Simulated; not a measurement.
# MgO2: an energy map of one atom, part 2 of 2

The task, for MgO2: map the energy of atom 2 (O) over a plane.

DFT r2SCAN, scalar-relativistic, plane waves, PAW.

## (10) At p = -0.200, q = 0.100

Contents of input.yaml:

```yaml
crystal:
  lattice:
    - [1.604761016, 0.9265092046, 3.4939788749]
    - [-1.604761016, 0.9265092046, 3.4939788749]
    - [0.0, -1.8530184092, 3.4939788749]
  atoms:
    - { symbol: Mg, position: [0.0, 0.0, 0.0] }
    - { symbol: O, position: [0.3760116472, 0.5006407963, 0.4383262218] }
    - { symbol: O, position: [0.571214, 0.571214, 0.571214] }
basis:
  ecutwfc: 500
kpoints:
  mp_grid: { grid: [12, 12, 12] }
hamiltonian:
  xc: r2scan
scf:
  occupations: { method: gaussian, width: 0.05 }
output:
  forces: true
  stress: true
  eigenvalues: true
  write_density: true
  write_potential: true
  elf: true
  volumetric_format: npy
```

The run is started by

```console
$ dft run input.yaml --threads 1 --pin off --max-ram 2560MiB --backend cpu --events-out ev --progress --plain --runs-dir out
```

Output:

```text
[... 35 lines left out ...]
SCF 1 converged in 7 iterations: F = -3063.534719 eV  dr2 = 3.56e-9
SCF converged after 7 iterations
Free energy (F): -3063.534719 eV
Harris-Foulkes:  -3063.534719 eV  (|F-HF|=2.69e-9)
Internal energy: -3063.534719 eV  (E = F + TS)
E sigma→0 (E₀):  -3063.534719 eV
Fermi energy:    8.225409 eV
--- Per-component energies (eV) ---
  E_band       = -381.105516
  E_kinetic    = 429.389260
  E_local      = -2157.067251  (includes V_loc(G=0)·N_el)
  E_nonlocal   = 191.169641
  E_hartree    = 753.544140
  E_xc         = -174.032377
  E_vxc        = -251.553135  (∫ρ·V_xc dr)
  E_paw        = -615.964694  (= ΣΔE_a)
  E_vpaw       = -116.737568  (= ΣTr[D̂ρ^β])
  E_aug_tail   = 0.002105  (compensation charges beyond the density's cutoff)
  E_vtau       = 16.604824  (kinetic-family band-sum trace: ∫τ·v_τ [+ j·A + Jᵃ·Aᵃ] dr)
  E_ewald      = -1490.485452
  E_core_change = -0.090090  (= ΣΔE_core)
  E_smearing   = -0.000000  (= −TS)
  E_closure    = -0.000000  (closes the sum)
  Σ components = -3063.534719   (vs F -3063.534719, Δ=0.00e0)
--- Forces (eV/Å), atoms counted from 1 ---
  atom   1  Mg    -0.53577090     0.19729794     0.11349676
  atom   2  O      0.41935837    -0.25073372    -2.40279032
  atom   3  O      0.11640019     0.05343122     2.28927863
  max |Σ_I F_I| component: 1.49e-5 eV/Å
--- Stress (GPa, compression-positive) ---
       -6.038648      -2.150251       3.887321
       -2.150248      -6.837597      -1.131110
        3.887307      -1.131112       7.665626
  P = ⅓ Tr σ = -1.7369 GPa (-17.369 kbar)
--- Band table (eV; the first three rows and the last of 868) ---
  k-point 0: bands = ["-70.2840", "-35.4049", "-35.3782", "-35.3764", "-17.0931", "-9.0079", "-1.9290", "2.0582", "2.2292", "5.6186", "5.6775", "11.2208", "13.2712", "19.1011", "20.2652"]
  k-point 1: bands = ["-70.2839", "-35.4048", "-35.3803", "-35.3767", "-17.0662", "-9.0245", "-1.8795", "1.9329", "2.1554", "5.5868", "5.6279", "11.4628", "13.2774", "19.0419", "20.4467"]
  k-point 2: bands = ["-70.2835", "-35.4045", "-35.3861", "-35.3775", "-16.9919", "-9.0694", "-1.7418", "1.5081", "2.0607", "5.4526", "5.5598", "12.0744", "13.2991", "18.9677", "19.5989"]
  k-point 867: bands = ["-70.2840", "-35.4082", "-35.3784", "-35.3772", "-16.7289", "-10.4811", "0.7491", "1.7197", "1.7465", "6.1179", "6.5047", "9.9462", "11.7705", "16.4972", "20.7650"]
```

Wall time 2.1 min (1 thread of AMD EPYC (Zen 3), shared host); peak memory 0.9 GiB.

Density in a lattice plane of the grid's cell (edges 3.95 and 3.95 Å, at 0.000 of the third edge), which holds Mg.

Values in e/Å³, 12 rows by 12 columns:
```
14.33 16.59  4.74  0.22  0.08  0.06  0.04  0.03  0.04  0.06  0.16  2.78
 1.29  4.73  3.25  0.38  0.11  0.07  0.06  0.04  0.03  0.04  0.06  0.16
 0.09  0.22  0.39  0.23  0.11  0.09  0.08  0.06  0.04  0.03  0.04  0.06
 0.05  0.08  0.13  0.14  0.11  0.10  0.09  0.08  0.06  0.04  0.04  0.04
 0.04  0.06  0.10  0.14  0.13  0.11  0.10  0.09  0.08  0.05  0.04  0.04
 0.04  0.05  0.08  0.13  0.17  0.15  0.11  0.09  0.09  0.07  0.05  0.04
 0.06  0.05  0.06  0.09  0.15  0.18  0.15  0.11  0.09  0.08  0.07  0.06
 0.07  0.07  0.06  0.06  0.10  0.15  0.17  0.13  0.10  0.11  0.10  0.08
 0.10  0.09  0.08  0.06  0.06  0.09  0.13  0.14  0.14  0.23  0.37  0.22
 1.29  0.18  0.09  0.07  0.05  0.05  0.08  0.10  0.13  0.39  3.25  4.74
14.32  2.78  0.18  0.08  0.06  0.04  0.04  0.06  0.09  0.23  4.73 16.60
31.50 14.32  1.29  0.10  0.06  0.05  0.04  0.04  0.05  0.09  1.29 14.33
```
Columns run along the first of these edges and rows up along the second, over one cell in 12 and 12 even steps from the bottom left corner. Atoms in the plane (fractional): Mg at (0.00, 0.00).

ELF in the same plane.

Values, 12 rows by 12 columns:
```
0.35 0.33 0.39 0.07 0.03 0.03 0.02 0.01 0.02 0.03 0.05 0.31
0.28 0.39 0.38 0.14 0.03 0.05 0.04 0.02 0.02 0.03 0.03 0.05
0.01 0.07 0.13 0.06 0.03 0.08 0.13 0.07 0.02 0.02 0.03 0.03
0.02 0.03 0.04 0.04 0.04 0.06 0.14 0.17 0.07 0.02 0.01 0.02
0.01 0.03 0.11 0.22 0.17 0.08 0.07 0.14 0.13 0.04 0.01 0.01
0.02 0.02 0.08 0.32 0.44 0.26 0.07 0.06 0.10 0.07 0.03 0.02
0.05 0.03 0.03 0.14 0.43 0.48 0.26 0.08 0.05 0.05 0.03 0.03
0.07 0.12 0.06 0.04 0.20 0.44 0.45 0.18 0.03 0.02 0.02 0.03
0.02 0.13 0.18 0.05 0.04 0.16 0.35 0.22 0.04 0.07 0.15 0.08
0.27 0.06 0.12 0.14 0.04 0.03 0.09 0.12 0.04 0.13 0.39 0.40
0.35 0.30 0.06 0.08 0.06 0.02 0.02 0.04 0.03 0.07 0.39 0.33
0.18 0.35 0.27 0.02 0.04 0.02 0.01 0.01 0.02 0.01 0.28 0.35
```
Columns run along the first of these edges and rows up along the second, over one cell in 12 and 12 even steps from the bottom left corner. Atoms in the plane (fractional): Mg at (0.00, 0.00).

Both are smooth fields of the valence electrons: close to the nuclei they are not physical.

Outside the cores ELF peaks at 0.91 in the shell around O, 0.7 Å from O; 0.90 beside O, off the lines to its neighbours, 0.6 Å from O; 0.74 on the O–O line, 0.6 Å from O.

## (11) At p = -0.100, q = -0.200

Changes to input.yaml since step 10:

```diff
@@ -7,3 +7,3 @@
     - { symbol: Mg, position: [0.0, 0.0, 0.0] }
-    - { symbol: O, position: [0.3760116472, 0.5006407963, 0.4383262218] }
+    - { symbol: O, position: [0.3785482692, 0.4408628437, 0.4097055565] }
     - { symbol: O, position: [0.571214, 0.571214, 0.571214] }
@@ -21,5 +21 @@
   eigenvalues: true
-  write_density: true
-  write_potential: true
-  elf: true
-  volumetric_format: npy
```

The run is started by

```console
$ dft run input.yaml --threads 1 --pin off --max-ram 2560MiB --backend cpu --events-out ev --progress --plain --runs-dir out
```

Output, cut to the lines that bear on the results:

```text
[...]
SCF converged after 7 iterations
Free energy (F): -3063.232599 eV
[...]
E sigma→0 (E₀):  -3063.232599 eV
Fermi energy:    5.985746 eV
[...]
--- Forces (eV/Å), atoms counted from 1 ---
  atom   1  Mg    -0.70681693     0.12897690    -0.71164448
  atom   2  O      0.89339396    -0.14366230     3.60542511
  atom   3  O     -0.18657660     0.01468485    -2.89379695
[...]
--- Stress (GPa, compression-positive) ---
        3.215460      -3.740659       1.086257
       -3.740667       2.860928      -0.588475
        1.086229      -0.588472     -20.166170
  P = ⅓ Tr σ = -4.6966 GPa (-46.966 kbar)
--- Band table (eV; the first three rows and the last of 868) ---
  k-point 0: bands = ["-70.0705", "-35.2085", "-35.1642", "-35.1618", "-15.2828", "-10.4170", "-0.8581", "2.9140", "3.1215", "4.0995", "4.2030", "8.7619", "11.2886", "18.8308", "21.6456"]
[...]
```

Wall time 93 s (1 thread of AMD EPYC (Zen 3), shared host); peak memory 0.92 GiB.

## (12) At p = -0.100, q = 0.000

Changes to input.yaml since step 11:

```diff
@@ -7,3 +7,3 @@
     - { symbol: Mg, position: [0.0, 0.0, 0.0] }
-    - { symbol: O, position: [0.3785482692, 0.4408628437, 0.4097055565] }
+    - { symbol: O, position: [0.3976287127, 0.4599432873, 0.428786] }
     - { symbol: O, position: [0.571214, 0.571214, 0.571214] }
```

The run is started by

```console
$ dft run input.yaml --threads 1 --pin off --max-ram 2560MiB --backend cpu --events-out ev --progress --plain --runs-dir out
```

Output, cut to the lines that bear on the results:

```text
Warning: RAYON_NUM_THREADS=1 ignored (pool sized by the plan → 1); use --threads N
[...]
[... 4 set-up lines as earlier in the session ...]
[...]
Crystal: 3 atoms, lattice volume = 31.170 Å³
Basis set: ecut = 500 eV, 775 PW (Γ), exchange–correlation on 120×120×120 points (64 copies of the dense FFT grid, shifted against one another)
Bands: 15, of which v1, the nominal top of the filled ones, is band 11 counted from 1 (10 counted from 0)
[... 2 set-up lines as earlier in the session ...]
k-points: 868 of 1728 (time reversal used)
[...]
SCF iter   1: F=—  HF=-3063.606820 eV  |F-HF|=—  |Δ(HF+E_count)|=         —  Δρ=1.06e-2  dr2=1.14e-2  dr2_τ=1.30e-1  ethr=1.77e-3  ⟨swp⟩=5.4  Hψ=71165  notcnv=0
[...]
SCF iter   7: F=-3063.680234 eV  HF=-3063.680234 eV  |F-HF|=1.20e-9  |Δ(HF+E_count)|=   6.61e-8  Δρ=1.55e-5  dr2=3.50e-8  dr2_τ=3.89e-9  ethr=4.55e-10  ⟨swp⟩=4.0  Hψ=41691  notcnv=0
[...]
SCF converged after 7 iterations
Free energy (F): -3063.680234 eV
[...]
E sigma→0 (E₀):  -3063.680234 eV
Fermi energy:    7.427030 eV
[...]
--- Forces (eV/Å), atoms counted from 1 ---
  atom   1  Mg    -0.38218267     0.07017395    -0.06427156
  atom   2  O      0.48275591    -0.08288385     0.34835595
  atom   3  O     -0.10058854     0.01271783    -0.28440003
[...]
--- Stress (GPa, compression-positive) ---
       -4.395627      -1.799834       1.207565
       -1.799835      -4.601499      -0.377811
        1.207549      -0.377810      -7.054278
  P = ⅓ Tr σ = -5.3505 GPa (-53.505 kbar)
--- Band table (eV; the first three rows and the last of 868) ---
  k-point 0: bands = ["-70.2038", "-35.3278", "-35.2981", "-35.2965", "-16.2823", "-9.5200", "-1.5922", "2.4682", "2.5901", "5.0772", "5.1239", "11.2424", "11.5154", "19.0411", "21.1303"]
[...]
```

Run time: 93 s. Hardware: 1 thread of AMD EPYC (Zen 3), shared host; peak memory 0.92 GiB.

## (13) Point p = -0.100, q = 0.200

Changes to input.yaml since step 12:

```diff
@@ -7,3 +7,3 @@
     - { symbol: Mg, position: [0.0, 0.0, 0.0] }
-    - { symbol: O, position: [0.3976287127, 0.4599432873, 0.428786] }
+    - { symbol: O, position: [0.4167091563, 0.4790237308, 0.4478664435] }
     - { symbol: O, position: [0.571214, 0.571214, 0.571214] }
```

The run is started by

```console
$ dft run input.yaml --threads 1 --pin off --max-ram 2560MiB --backend cpu --events-out ev --progress --plain --runs-dir out
```

Output, cut to the lines that bear on the results:

```text
Warning: RAYON_NUM_THREADS=1 ignored (pool sized by the plan → 1); use --threads N
[...]
[... 4 set-up lines as earlier in the session ...]
[...]
Crystal: 3 atoms, lattice volume = 31.170 Å³
Basis set: ecut = 500 eV, 775 PW (Γ), exchange–correlation on 120×120×120 points (64 copies of the dense FFT grid, shifted against one another)
Bands: 15, of which v1, the nominal top of the filled ones, is band 11 counted from 1 (10 counted from 0)
[... 2 set-up lines as earlier in the session ...]
k-points: 868 of 1728 (time reversal used)
[...]
SCF iter   1: F=—  HF=-3062.929626 eV  |F-HF|=—  |Δ(HF+E_count)|=         —  Δρ=1.07e-2  dr2=1.64e-2  dr2_τ=2.04e-1  ethr=1.77e-3  ⟨swp⟩=5.5  Hψ=71446  notcnv=0
[...]
SCF iter   7: F=-3063.013913 eV  HF=-3063.013913 eV  |F-HF|=9.43e-10  |Δ(HF+E_count)|=   1.77e-8  Δρ=5.55e-6  dr2=3.50e-9  dr2_τ=6.66e-10  ethr=4.55e-10  ⟨swp⟩=5.1  Hψ=55924  notcnv=0
[...]
SCF converged after 7 iterations
Free energy (F): -3063.013913 eV
[...]
E sigma→0 (E₀):  -3063.013913 eV
Fermi energy:    9.026600 eV
[...]
--- Forces (eV/Å), atoms counted from 1 ---
  atom   1  Mg    -0.16658153     0.03289369     0.61807789
  atom   2  O     -0.35216158    -0.05005966    -8.42108600
  atom   3  O      0.51873947     0.01716121     7.80292542
[...]
--- Stress (GPa, compression-positive) ---
       -9.347161      -0.520164       4.166293
       -0.520160      -9.712751      -0.198984
        4.166302      -0.198989      40.561948
  P = ⅓ Tr σ = 7.1673 GPa (71.673 kbar)
--- Band table (eV; the first three rows and the last of 868) ---
  k-point 0: bands = ["-70.3117", "-35.4310", "-35.4037", "-35.4027", "-18.5095", "-8.2621", "-2.2872", "1.4614", "1.5227", "6.4364", "6.4633", "11.2523", "15.6923", "19.2214", "19.8950"]
[...]
```

Run time: 95 s. Hardware: 1 thread of AMD EPYC (Zen 3), shared host; peak memory 0.92 GiB.

## (14) Results of the scan

Energy above the undisturbed cell in eV/cell; points alike by symmetry are filled in, and a dash was not computed:

```
 p \ q  -0.200  -0.100  0.000  0.100  0.200
-0.200   0.609   0.277  0.099  0.169  0.644
-0.100   0.471       –  0.024      –  0.690
 0.000   0.427       –  0.000      –  0.709
 0.100   0.471       –  0.024      –  0.690
 0.200   0.609   0.277  0.099  0.169  0.644
```

Pressure in GPa:

```
 p \ q  -0.200  -0.100  0.000  0.100  0.200
-0.200    -3.4    -5.3   -5.0   -1.7    5.9
-0.100    -4.7       –   -5.4      –    7.2
 0.000    -5.1       –   -5.4      –    7.6
 0.100    -4.7       –   -5.4      –    7.2
 0.200    -3.4    -5.3   -5.0   -1.7    5.9
```

Gap on the mesh in eV:

| p \ q | -0.200 | -0.100 | 0.000 | 0.100 | 0.200 |
| --- | --- | --- | --- | --- | --- |
| -0.200 | 1.25 | 1.92 | 2.68 | 3.44 | 3.76 |
| -0.100 | 1.40 | – | 2.83 | – | 3.67 |
| 0.000 | 1.55 | – | 2.95 | – | 3.70 |
| 0.100 | 1.40 | – | 2.83 | – | 3.67 |
| 0.200 | 1.25 | 1.92 | 2.68 | 3.44 | 3.76 |

## (15) Outcome

The summary covers parts 1 to 2.

| quantity | value |
| --- | --- |
| highest point | 0.709 eV/cell at (p, q) = (0.000, 0.200) |
| lowest point away from the origin | 0.024 eV/cell at (-0.100, 0.000) |

In words: No computed point lies below the origin. The gap on the mesh runs from 1.25 to 3.76 eV over the map.
